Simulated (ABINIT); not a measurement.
# TiNbC2 (R-3m) in ABINIT: relaxation of cell and atoms with LDA

Aim: the relaxation of cell and atoms of TiNbC2 with LDA.

Everything below comes from runs of ABINIT 10.8.3 (patched build). Logs are shortened: lines on timing, memory, paths and dates and some standing lists are left out, and cuts for length are marked. The log counts tension as positive stress, the text compression.

**1. The structure**

It takes space group R-3m (No. 166, trigonal). Conventional cell: a = 3.130 Å, b = 3.130 Å, c = 15.290 Å, α = 90.00°, β = 90.00°, γ = 120.00°. Nb (site symmetry -3m) has 6 C at 2.23 Å as nearest neighbours. Ti (site symmetry -3m) is surrounded by 6 C at 2.19 Å. Around C (site symmetry 3m) lie 3 Ti at 2.19 Å and 3 Nb at 2.23 Å.

The cell comes from a database or a generator and needn't be the stable form of this composition.

**2. Relaxation of cell and atoms, LDA**

The input, run.abi:

```
# Pseudopotentials
pp_dirpath "./"
pseudos "Nb.LDA_PW-JTH.xml, Ti.LDA_PW-JTH.xml, C.LDA_PW-JTH.xml"

# Structure
acell 3*1.0
rprim
     2.9578330898     1.7077057307     9.6313570188
    -2.9578330898     1.7077057307     9.6313570188
     0.0000000000    -3.4154114613     9.6313570188
ntypat 3
znucl 41 22 6
natom 4
typat 1 2 3 3
xcart
     0.0000000000     0.0000000000     0.0000000000
     0.0000000000     0.0000000000     7.6450419666
     0.0000000000     0.0000000000     3.7853477312
     0.0000000000     0.0000000000    11.5047362020 Angstrom
chkprim 0
chksymtnons 0
tolsym 1.0e-6

# Plane-wave basis
ecut 517.016339 eV
pawecutdg 38.0

# k points
kptopt 1
ngkpt 10 10 10
nshiftk 1
shiftk 0.0 0.0 0.0

# Exchange and correlation
ixc 7

# Bands and occupations
nband 21
occopt 3
tsmear 0.05 eV

# SCF cycle
nstep 100
tolvrs 1.0e-9

# Output
iomode 3
prtwf 0
prtden 0
prteig 0
prtebands 0
enunit 1

# Relaxation
ionmov 22
ntime 60
tolmxf 0.0001
optcell 2
dilatmx 1.08
ecutsm 0.5
```

Potentials or basis: JTH PAW LDA v2.0.

Run with:

```console
> mpirun --bind-to none -np 4 abinit run.abi > log 2>&1
```

run.abo:

```text
.Version 10.8.3 of ABINIT
 Symmetries : space group R-3 m (#166); Bravais hR (rhombohedral)
================================================================================
 Values of the parameters that define the memory need of the present run
     intxc =       0    ionmov =      22      iscf =      17    lmnmax =      18
     lnmax =       6     mgfft =      45  mpssoang =       3    mqgrid =    3001
     natom =       4  nloc_mem =       2    nspden =       1   nspinor =       1
    nsppol =       1      nsym =      12    n1xccc =       1    ntypat =       3
    occopt =       3   xclevel =       1
       mpw =        1471          nfft =       91125          nkpt =         116
Pmy_natom=         1
 PAW method is used; the additional fine FFT grid is defined by:
   mgfftf=        64    nfftf =    262144
================================================================================
================================================================================

--------------------------------------------------------------------------------
------------- Echo of variables that govern the present computation ------------
--------------------------------------------------------------------------------
 -outvars: echo values of preprocessed input variables --------
            acell      1.0000000000E+00  1.0000000000E+00  1.0000000000E+00 Bohr
              amu      9.29063800E+01  4.78800000E+01  1.20110000E+01
          chkprim           0
      chksymtnons           0
          dilatmx      1.08000000E+00
             ecut      1.90000000E+01 Hartree
           ecutsm      5.00000000E-01 Hartree
           enunit           1
           ionmov          22
                       outvar_i_n : Printing only first  50 k-points.
              ixc           7
                       outvar_i_n : Printing only first  50 k-points.
         kptrlatt       10    0    0      0   10    0      0    0   10
          kptrlen      5.91566618E+01
            natom           4
            nband          21
            ngfft          45      45      45
          ngfftdg          64      64      64
             nkpt         116
            nstep         100
             nsym          12
            ntime          60
           ntypat           3
                       prtocc : prtvol=0, do not print more k-points.
           occopt           3
          optcell           2
        pawecutdg      3.80000000E+01 Hartree
           prtden           0
        prtebands           0
           prteig           0
            prtwf           0
            rprim      2.9578330898E+00  1.7077057307E+00  9.6313570188E+00
                      -2.9578330898E+00  1.7077057307E+00  9.6313570188E+00
                       0.0000000000E+00 -3.4154114613E+00  9.6313570188E+00
          spgroup         166
           tolmxf      1.00000000E-04
           tolsym      1.00000000E-06
           tolvrs      1.00000000E-09
           tsmear      1.83746611E-03 Hartree
            typat      1  2  3  3
           useylm           1
                       outvars : Printing only first  50 k-points.
           xangst      0.0000000000E+00  0.0000000000E+00  0.0000000000E+00
                       0.0000000000E+00  2.6458862716E-11  7.6450419614E+00
                       2.9834673251E-18  1.3100781177E-11  3.7853477260E+00
                      -6.1733939650E-17  3.9817003006E-11  1.1504736197E+01
            xcart      0.0000000000E+00  0.0000000000E+00  0.0000000000E+00
                       0.0000000000E+00  5.0000004137E-11  1.4447035528E+01
                       5.6379361501E-18  2.4756888460E-11  7.1532704935E+00
                      -1.1666023861E-16  7.5243230836E-11  2.1740800563E+01
             xred      0.0000000000E+00  0.0000000000E+00  0.0000000000E+00
                       5.0000000000E-01  5.0000000000E-01  5.0000000000E-01
                       2.4756879983E-01  2.4756879983E-01  2.4756879983E-01
                       7.5243120017E-01  7.5243120017E-01  7.5243120017E-01
            znucl       41.00000   22.00000    6.00000

================================================================================

 chkinp: Checking input parameters for consistency.

================================================================================
== DATASET  1 ==================================================================

--- !DatasetInfo
iteration_state: {dtset: 1, }
dimensions: {natom: 4, nkpt: 116, mband: 21, nsppol: 1, nspinor: 1, nspden: 1, mpw: 1471, }
cutoff_energies: {ecut:  19.0, pawecutdg:  38.0, }
[... 400 lines left out ...]
 Total energy (etotal) [Ha]= -1.28096751927902E+02

 Difference of energy with previous step (new-old):
           Absolute (Ha)= 2.03911E-05
           Relative     = 1.59185E-07

--- Iteration: ( 4/60) Internal Cycle: (1/1)
--------------------------------------------------------------------------------

---SELF-CONSISTENT-FIELD CONVERGENCE--------------------------------------------
[... 332 lines left out ...]
 Difference of energy with previous step (new-old):
           Absolute (Ha)=-5.59368E-05
           Relative     =-4.36675E-07

 At Broyd/MD step   6, gradients are converged :
  max grad (force/stress) = 6.4612E-05 < tolmxf= 1.0000E-04 ha/bohr (free atoms)

================================================================================

 ----iterations are completed or convergence reached----

 Mean square residual over all n,k,spin=   11.699E-09; max=  49.425E-07
 reduced coordinates (array xred) for    4 atoms
       0.000000000000      0.000000000000      0.000000000000
       0.500000000000      0.500000000000      0.500000000000
       0.247869121778      0.247869121778      0.247869121778
       0.752130878222      0.752130878222      0.752130878222
 rms dE/dt=  1.1580E-04; max dE/dt=  1.6377E-04; dE/dt below (all hartree)
    1       0.000000000000      0.000000000000      0.000000000000
    2       0.000000000000      0.000000000000      0.000000000000
    3      -0.000163766328     -0.000163766328     -0.000163766328
    4       0.000163766328      0.000163766328      0.000163766328

 cartesian coordinates (angstrom) at end:
    1      0.00000000000000     0.00000000000000     0.00000000000000
    2      0.00000000000000     0.00000000002603     7.51967999809315
    3      0.00000000000000     0.00000000001290     3.72779295435245
    4      0.00000000000000     0.00000000003915    11.31156704183386

 cartesian forces (hartree/bohr) at end:
    1     -0.00000000000000    -0.00000000000000    -0.00000000000000
    2     -0.00000000000000    -0.00000000000000    -0.00000000000000
    3     -0.00000000000000    -0.00000000000000     0.00001728692086
    4      0.00000000000000     0.00000000000000    -0.00001728692086
 frms,max,avg= 7.0573559E-06 1.7286921E-05   0.000E+00  0.000E+00  0.000E+00 h/b

 cartesian forces (eV/Angstrom) at end:
    1     -0.00000000000000    -0.00000000000000    -0.00000000000000
    2     -0.00000000000000    -0.00000000000000    -0.00000000000000
    3     -0.00000000000000    -0.00000000000000     0.00088892921175
    4      0.00000000000000     0.00000000000000    -0.00088892921175
 frms,max,avg= 3.6290383E-04 8.8892921E-04   0.000E+00  0.000E+00  0.000E+00 e/A
 length scales= 10.051034145802 10.051034145802 10.051034145811 bohr
              =  5.318778212358  5.318778212358  5.318778212363 angstroms
 Fermi (or HOMO) energy (eV) =  12.56094   Average Vxc (eV)= -13.08704
 Eigenvalues (   eV  ) for nkpt= 116  k points:
 kpt#   1, nband= 21, wtk=  0.00100, kpt=  0.0000  0.0000  0.0000 (reduced coord)
 -43.84983  -42.67320  -20.60537  -20.26382  -20.26382  -18.86490  -18.48531  -18.48531
  -0.54816    3.32645    5.44326    8.13763    8.13763   12.01386   12.01386   12.08489
  13.10331   13.10331   13.11687   13.52948   13.52948
 prteigrs : prtvol=0 or 1, do not print more k-points.

--- !EnergyTerms
iteration_state     : {dtset: 1, itime: 6, icycle: 1, }
comment             : Components of total free energy in Hartree
kinetic             :  2.76052886038774E+01
hartree             :  1.89241360323359E+01
xc                  : -1.41687396197005E+01
Ewald energy        : -1.09432124254237E+02
psp_core            :  5.84174779455052E+00
local_psp           : -7.23210663770515E+01
PAW spherical_terms :  1.54539775682377E+01
internal            : -1.28096780251987E+02
'-kT*entropy'       : -4.66431881195364E-04
total_energy        : -1.28097246683869E+02
total_energy_eV     : -3.48570365656146E+03
...

--- !EnergyTermsDC
iteration_state     : {dtset: 1, itime: 6, icycle: 1, }
comment             : '"Double-counting" decomposition of free energy'
band_energy         : -1.04895551181601E+01
Ewald energy        : -1.09432124254237E+02
psp_core            :  5.84174779455052E+00
xc_dc               : -1.70786699394649E+01
PAW spherical_terms :  3.06182082763976E+00
internal            : -1.28096780689672E+02
'-kT*entropy'       : -4.66431881195364E-04
total_energy_dc     : -1.28097247121553E+02
total_energy_dc_eV  : -3.48570366847145E+03
...

--- !EnergyTermsWithPAWCore
iteration_state     : {dtset: 1, itime: 6, icycle: 1, }
comment             : 'Components of total free energy, including PAW core contributions'
Total energy        : -4.74370422670670E+03
Total energy DC     : -4.74370422714438E+03
Total energy (eV)   : -1.29082767949609E+05
Total energy DC (eV): -1.29082767961519E+05
...

 rms coord change=  2.1236E-04   atom, delta coord (reduced):
     1        0.000000000000      0.000000000000      0.000000000000
     2        0.000000000000      0.000000000000      0.000000000000
     3        0.000300321951      0.000300321951      0.000300321951
     4       -0.000300321951     -0.000300321951     -0.000300321951

 Cartesian components of stress tensor (hartree/bohr^3)
  sigma(1 1)= -6.46120397E-07  sigma(3 2)= -7.28636046E-14
  sigma(2 2)= -6.46121694E-07  sigma(3 1)=  0.00000000E+00
  sigma(3 3)=  8.76230017E-08  sigma(2 1)=  0.00000000E+00

-Cartesian components of stress tensor (GPa)         [Pressure=  1.1814E-02 GPa]
- sigma(1 1)= -1.90095184E-02  sigma(3 2)= -2.14372126E-09
- sigma(2 2)= -1.90095566E-02  sigma(3 1)=  0.00000000E+00
- sigma(3 3)=  2.57795771E-03  sigma(2 1)=  0.00000000E+00

== END DATASET(S) ==============================================================
================================================================================

 -outvars: echo values of variables after computation  --------
            acell      1.0051034146E+01  1.0051034146E+01  1.0051034146E+01 Bohr
           etotal     -1.2809724712E+02
            fcart     -0.0000000000E+00 -0.0000000000E+00 -0.0000000000E+00
                      -0.0000000000E+00 -0.0000000000E+00 -0.0000000000E+00
                      -5.9489850548E-21 -2.1201147310E-20  1.7286920864E-05
                       5.9489850548E-21  2.1201147310E-20 -1.7286920864E-05
            rprim      2.8935223774E-01  1.6705759236E-01  9.4253225056E-01
                      -2.8935223774E-01  1.6705759236E-01  9.4253225056E-01
                       0.0000000000E+00 -3.3411518471E-01  9.4253225056E-01
           strten     -6.4612039661E-07 -6.4612169440E-07  8.7623001729E-08
                      -7.2863604635E-14  0.0000000000E+00  0.0000000000E+00
           xangst      0.0000000000E+00  0.0000000000E+00  0.0000000000E+00
                       1.1750094465E-16  2.6025284231E-11  7.5196799981E+00
                       1.8781649951E-16  1.2901629367E-11  3.7277929544E+00
                       1.0593586212E-16  3.9148901389E-11  1.1311567042E+01
             xred      0.0000000000E+00  0.0000000000E+00  0.0000000000E+00
                       5.0000000000E-01  5.0000000000E-01  5.0000000000E-01
                       2.4786912178E-01  2.4786912178E-01  2.4786912178E-01
                       7.5213087822E-01  7.5213087822E-01  7.5213087822E-01
 Calculation completed.
```

It took 7.9 min on 4 MPI ranks of Intel Xeon Platinum 8375C at 2.90GHz (Ice Lake), shared host; peak memory 0.68 GiB.

What came out:

| Item | Value |
| --- | --- |
| Free energy | -3485.7037 eV |
| Relaxed volume | 10.28 Å³/atom |
| Relaxed cell | a = 5.319 Å, b = 5.319 Å, c = 5.319 Å, α = 33.64°, β = 33.64°, γ = 33.64° |
| Space group after relaxing (to 0.05 Å) | R-3m (No. 166) |
| Energy gained by relaxing | 24.7 meV/atom |
| Ionic steps | 6 |
| Pressure after relaxing | 0.0 GPa |
| Band gap on the k mesh | none (metal or under the smearing width) |
| Valence electrons inside the program's atomic spheres | Nb 10.24; Ti 10.43; C 2.46 |

Step by step:
| step | energy change (eV) | largest force (eV/Å) | pressure (GPa) | volume (Å³) |
| --- | --- | --- | --- | --- |
| 1 | 0.0000 | 0.2503 | -14.14 | 43.25 |
| 2 | -0.0859 | 0.5046 | -1.38 | 41.41 |
| 3 | -0.0853 | 0.4773 | 2.55 | 40.74 |
| 4 | -0.0954 | 0.2438 | -1.06 | 41.32 |
| 5 | -0.0973 | 0.1652 | -0.69 | 41.25 |
| 6 | -0.0988 | 0.0009 | 0.01 | 41.13 |

Final structure:
```xyz
4
Lattice="1.5390 0.8885 5.0131 -1.5390 0.8885 5.0131 0.0000 -1.7771 5.0131" Properties=species:S:1:pos:R:3 pbc="T T T"
Nb    0.0000    0.0000    0.0000
Ti    0.0000    0.0000    7.5197
C     0.0000    0.0000    3.7278
C     0.0000    0.0000   11.3116
```

Levels at points of the mesh, in eV from the Fermi level:
```csv
k point,band 14,band 15,band 16,band 17,band 18,band 19,band 20,band 21
"(0.00, 0.00, 0.00)",-0.55,-0.55,-0.48,0.54,0.54,0.56,0.97,0.97
"(0.50, 0.00, 0.00)",-3.50,-3.30,-2.64,0.31,0.61,2.55,3.13,3.20
"(0.50, 0.50, 0.00)",-3.74,-3.24,-0.83,-0.81,2.26,2.43,2.46,3.21
"(0.50, 0.50, 0.50)",-3.50,-2.64,-2.64,0.65,0.65,1.06,1.06,1.73
```
